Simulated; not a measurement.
# HfN: varying the input, part 2 of 2

The task: vary one input for HfN at random, run each variation, and where one fails, undo its changes one group at a time.

DFT PBE, scalar-relativistic, plane waves, PAW for the reference; the trials change it, as their inputs show. Earlier steps stand in the parts before.

These settings were drawn at random to show what each does; none of the numbers is a converged property of the crystal.

The input of step 2, to which the differences refer:

```yaml
crystal:
  lattice:
    - [3.1339080219, 0.0, 0.0]
    - [-1.566954011, 2.7140439601, 0.0]
    - [0.0, 0.0, 5.41676772]
  atoms:
    - { symbol: Hf, position: [0.66666667, 0.33333333, 0.75] }
    - { symbol: Hf, position: [0.33333333, 0.66666667, 0.25] }
    - { symbol: "N", position: [0.0, 0.0, 0.0] }
    - { symbol: "N", position: [0.0, 0.0, 0.5] }
basis:
  ecutwfc: 420
kpoints:
  mp_grid: { grid: [6, 6, 4] }
hamiltonian:
  xc: pbe
scf:
  occupations: { method: gaussian, width: 0.1 }
output:
  forces: true
  stress: true
  eigenvalues: true
```

### Step 6. Trial 4

input.yaml

```yaml
crystal:
  lattice:
    - [3.1339080219, 0.0, 0.0]
    - [-1.566954011, 2.7140439601, 0.0]
    - [0.0, 0.0, 5.41676772]
  atoms:
    - { symbol: Hf, position: [0.6666666667, 0.3333333333, 0.75] }
    - { symbol: Hf, position: [0.3333333333, 0.6666666667, 0.25] }
    - { symbol: "N", position: [0.0, 0.0, 0.0] }
    - { symbol: "N", position: [0.0, 0.0, 0.5] }
basis:
  ecutwfc: 420
kpoints:
  mp_grid: { grid: [6, 6, 4] }
hamiltonian:
  xc: pbe
scf:
  occupations: { method: gaussian, width: 0.022 }
output:
  forces: true
  stress: true
  eigenvalues: true
  dos: {}
```

Started as:

```console
dft run input.yaml --threads 1 --pin off --max-ram 1331MiB --backend cpu --events-out ev --progress --plain --runs-dir out
```

The program printed, shortened:

```text
Warning: RAYON_NUM_THREADS=1 ignored (pool sized by the plan → 1); use --threads N
[...]
Pseudopotentials: kind: paw
Pseudopotential: Hf, paw, valence charge 26, recommended cutoff 420 eV (normal), Hf.paw
Pseudopotential: N, paw, valence charge 5, recommended cutoff 420 eV (normal), N.paw
Functional definition: PBE
[...]
Crystal: 4 atoms, lattice volume = 46.073 Å³
Basis set: ecut = 420 eV, 895 PW (Γ), exchange–correlation on 48×48×80 points (8 copies of the dense FFT grid, shifted against one another)
Bands: 38, of which v1, the nominal top of the filled ones, is band 31 counted from 1 (30 counted from 0)
Symmetry: 24 space group operations
Space group: P63/mmc (ITA 194), of the structure as read, at distance tolerance 3.6e-5 Å
k-points: 21 of 144
[...]
SCF iter   1: F=—  HF=-32217.252249 eV  |F-HF|=—  |Δ(HF+E_count)|=         —  Δρ=7.77e-3  dr2=2.48e-2  ethr=1.77e-3  ⟨swp⟩=5.6  Hψ=2590  notcnv=0  defer=2
[...]
SCF iter   7: F=-32217.246538 eV  HF=-32217.246538 eV  |F-HF|=2.34e-9  |Δ(HF+E_count)|=   4.22e-8  Δρ=5.19e-6  dr2=9.00e-9  ethr=1.61e-10  ⟨swp⟩=9.0  Hψ=3579  notcnv=0
[...]
SCF converged after 7 iterations
Free energy (F): -32217.246538 eV
[...]
E sigma→0 (E₀):  -32217.245526 eV
Entropy (-TS):   -0.002023 eV (-0.506 meV/atom)
Fermi energy:    23.299634 eV
[...]
--- Forces (eV/Å), atoms counted from 1 ---
  atom   1  Hf    -0.00000000    -0.00000000     0.00000000
  atom   2  Hf     0.00000000     0.00000000     0.00000000
  atom   3  N     -0.00000000     0.00000000     0.00000000
  atom   4  N     -0.00000000    -0.00000000     0.00000000
[...]
--- Stress (GPa, compression-positive) ---
        5.813292       0.000000       0.000000
        0.000000       5.813292       0.000000
        0.000000       0.000000       7.086969
  P = ⅓ Tr σ = 6.2379 GPa (62.379 kbar)
--- Band table (eV; the first three rows and the last of 21) ---
[...]
```

Run time: 2.9 s. Hardware: 1 thread of an Arm CPU, shared host; peak memory 0.31 GiB.

The run converges in 7 SCF iterations on 21 irreducible k-points: energy 0.86 meV per atom above the reference, pressure 6.24 GPa, no gap on the mesh.

### Step 7. Trial 5

input.yaml

```yaml
crystal:
  lattice:
    - [3.1339080219, 0.0, 0.0]
    - [-1.566954011, 2.7140439601, 0.0]
    - [0.0, 0.0, 5.41676772]
  atoms:
    - { symbol: Hf, position: [0.6666666667, 0.3333333333, 0.75] }
    - { symbol: Hf, position: [0.3333333333, 0.6666666667, 0.25] }
    - { symbol: "N", position: [0.0, 0.0, 0.0] }
    - { symbol: "N", position: [0.0, 0.0, 0.5] }
basis:
  ecutwfc: "29 Ry"
  ecutrho_ratio: 12
kpoints:
  mp_grid: { grid: [6, 6, 4] }
hamiltonian:
  xc: pbe
scf:
  occupations: { method: fermi_dirac, width: 0.0065 }
  n_extra_bands: 30
output:
  forces: true
  stress: true
  eigenvalues: true
```

Started as:

```console
dft run input.yaml --threads 1 --pin off --max-ram 1331MiB --backend cpu --events-out ev --progress --plain --runs-dir out
```

The program printed, shortened:

```text
Warning: basis.ecutwfc = 394.565100566826 eV is below the records' recommended 420 eV, and the density's cutoff is lower with it unless basis.ecutrho_ratio is high enough to keep the records' density cutoff: compare with a run at a higher cutoff
Warning: RAYON_NUM_THREADS=1 ignored (pool sized by the plan → 1); use --threads N
scf.n_extra_bands = 30 over 31 filled bands (N_el = 62.0): the run solves 61 bands
[...]
Pseudopotentials: kind: paw
Pseudopotential: Hf, paw, valence charge 26, recommended cutoff 420 eV (normal), Hf.paw
Pseudopotential: N, paw, valence charge 5, recommended cutoff 420 eV (normal), N.paw
Functional definition: PBE
[...]
Crystal: 4 atoms, lattice volume = 46.073 Å³
Basis set: ecut = 394.565100566826 eV, 845 PW (Γ), exchange–correlation on 72×72×128 points (8 copies of the dense FFT grid, shifted against one another)
Bands: 61, of which v1, the nominal top of the filled ones, is band 31 counted from 1 (30 counted from 0)
Symmetry: 24 space group operations
Space group: P63/mmc (ITA 194), of the structure as read, at distance tolerance 3.6e-5 Å
k-points: 21 of 144
[...]
SCF iter   1: F=—  HF=-32217.229991 eV  |F-HF|=—  |Δ(HF+E_count)|=         —  Δρ=7.56e-3  dr2=2.31e-2  ethr=1.77e-3  ⟨swp⟩=6.0  Hψ=5823  notcnv=0  defer=96
[...]
SCF iter   7: F=-32217.224402 eV  HF=-32217.224402 eV  |F-HF|=5.38e-10  |Δ(HF+E_count)|=   1.83e-8  Δρ=1.44e-6  dr2=8.06e-10  ethr=6.85e-11  ⟨swp⟩=4.4  Hψ=3150  notcnv=0
[...]
SCF converged after 7 iterations
Free energy (F): -32217.224402 eV
[...]
E sigma→0 (E₀):  -32217.223666 eV
Entropy (-TS):   -0.001472 eV (-0.368 meV/atom)
Fermi energy:    23.299169 eV
[...]
--- Forces (eV/Å), atoms counted from 1 ---
  atom   1  Hf    -0.00000000    -0.00000000     0.00000000
  atom   2  Hf     0.00000000     0.00000000     0.00000000
  atom   3  N      0.00000000     0.00000000     0.00000000
  atom   4  N     -0.00000000     0.00000000     0.00000000
[...]
--- Stress (GPa, compression-positive) ---
        5.913262       0.000000       0.000000
       -0.000000       5.913262       0.000000
        0.000000       0.000000       7.233898
  P = ⅓ Tr σ = 6.3535 GPa (63.535 kbar)
--- Band table (eV; the first three rows and the last of 21) ---
[...]
```

It took 4 s on 1 thread of an Arm CPU, shared host; peak memory 0.38 GiB.

The run converges in 7 SCF iterations on 21 irreducible k-points: energy 6.33 meV per atom above the reference, pressure 6.35 GPa, no gap on the mesh. It warns that the cutoff lies under the recommended one.

### Step 8. Trial 6

input.yaml

```yaml
crystal:
  lattice:
    - [3.1339080219, 0.0, 0.0]
    - [-1.566954011, 2.7140439601, 0.0]
    - [0.0, 0.0, 5.41676772]
  atoms:
    - { symbol: Hf, position: [0.6666666667, 0.3333333333, 0.75] }
    - { symbol: Hf, position: [0.3333333333, 0.6666666667, 0.25] }
    - { symbol: "N", position: [0.0, 0.0, 0.0] }
    - { symbol: "N", position: [0.0, 0.0, 0.5] }
basis:
  ecutwfc: 420
kpoints:
  mp_grid: { grid: [6, 6, 4] }
hamiltonian:
  xc: pbe
  dispersion: d4
scf:
  occupations: { method: gaussian, width: 0.1 }
  max_iter: 80
  convergence: { dr2_threshold: "1e-7 eV" }
output:
  forces: true
  stress: true
  eigenvalues: true
```

Started as:

```console
dft run input.yaml --threads 1 --pin off --max-ram 1331MiB --backend cpu --events-out ev --progress --plain --runs-dir out
```

The program printed, shortened:

```text
Warning: output.stress: scf.convergence.dr2_threshold = 1e-7 eV (the SCF's general default) is looser than the 4e-10 eV advised for a printed stress (1e-10 eV for each atom of the cell: 4). What an SCF threshold leaves in a stress goes as its square root, and in the free energy as the [...]
Warning: RAYON_NUM_THREADS=1 ignored (pool sized by the plan → 1); use --threads N
[...]
Pseudopotentials: kind: paw
Pseudopotential: Hf, paw, valence charge 26, recommended cutoff 420 eV (normal), Hf.paw
Pseudopotential: N, paw, valence charge 5, recommended cutoff 420 eV (normal), N.paw
Functional definition: PBE
[...]
Crystal: 4 atoms, lattice volume = 46.073 Å³
Basis set: ecut = 420 eV, 895 PW (Γ), exchange–correlation on 48×48×80 points (8 copies of the dense FFT grid, shifted against one another)
Bands: 38, of which v1, the nominal top of the filled ones, is band 31 counted from 1 (30 counted from 0)
Symmetry: 24 space group operations
Space group: P63/mmc (ITA 194), of the structure as read, at distance tolerance 3.6e-5 Å
k-points: 21 of 144
[...]
SCF iter   1: F=—  HF=-32218.376544 eV  |F-HF|=—  |Δ(HF+E_count)|=         —  Δρ=7.76e-3  dr2=2.48e-2  ethr=1.77e-3  ⟨swp⟩=5.1  Hψ=2528  notcnv=0  defer=6
[...]
SCF iter   7: F=-32218.370854 eV  HF=-32218.370854 eV  |F-HF|=2.40e-9  |Δ(HF+E_count)|=   4.14e-8  Δρ=5.16e-6  dr2=8.86e-9  ethr=1.61e-10  ⟨swp⟩=7.8  Hψ=3462  notcnv=0
[...]
SCF converged after 7 iterations
Free energy (F): -32218.370854 eV
[...]
E sigma→0 (E₀):  -32218.366004 eV
Entropy (-TS):   -0.009699 eV (-2.425 meV/atom)
Fermi energy:    23.313309 eV
[...]
--- Forces (eV/Å), atoms counted from 1 ---
  atom   1  Hf    -0.00000000    -0.00000000     0.00000000
  atom   2  Hf     0.00000000     0.00000000     0.00000000
  atom   3  N     -0.00000000     0.00000000    -0.00000000
  atom   4  N     -0.00000000     0.00000000     0.00000000
[...]
--- Stress (GPa, compression-positive) ---
        1.121760       0.000000       0.000000
        0.000000       1.121760       0.000000
        0.000000       0.000000       2.362272
  P = ⅓ Tr σ = 1.5353 GPa (15.353 kbar)
--- Band table (eV; the first three rows and the last of 21) ---
[...]
```

Run time: 2.8 s. Hardware: 1 thread of an Arm CPU, shared host; peak memory 0.32 GiB.

The run converges in 7 SCF iterations on 21 irreducible k-points: pressure 1.54 GPa, no gap on the mesh. It warns that the typed SCF threshold is loose for the stress.

### Step 9. Summary of the trials

The summary covers parts 1 to 2.

```
trial                                                                                                                                       keys drawn  first outcome  set back  last run, energy against the reference (per atom)  its CPU time
    1  the band count, the structure, the dispersion correction, the wavefunction cutoff, the k-points, the density cutoff, the grid and accuracy keys      converged      none                                                n/a         1.1 s
    2                                                                                           the structure, the wavefunction cutoff, the SCF limits      converged      none                                           47.1 meV         9.6 s
    3                                                                                             the wavefunction cutoff, the search for lower states      converged      none                                            255 meV         1.5 s
    4                                                                                                                        the occupations, the task      converged      none                                           0.86 meV         2.9 s
    5                                                  the band count, the wavefunction cutoff, the occupations, the density cutoff, the spin settings      converged      none                                           6.33 meV           4 s
    6                                                                                                        the dispersion correction, the SCF limits      converged      none                                                n/a         2.8 s
```

Of the 6 drawn inputs in this table 6 converged at once. Energies (at zero smearing) are compared only where functional, U, dispersion, potentials, charge, fields and number of atoms are the reference's. The inputs are trials, many of them unsound on purpose. Their numbers show the effect of the settings and aren't properties of the material.
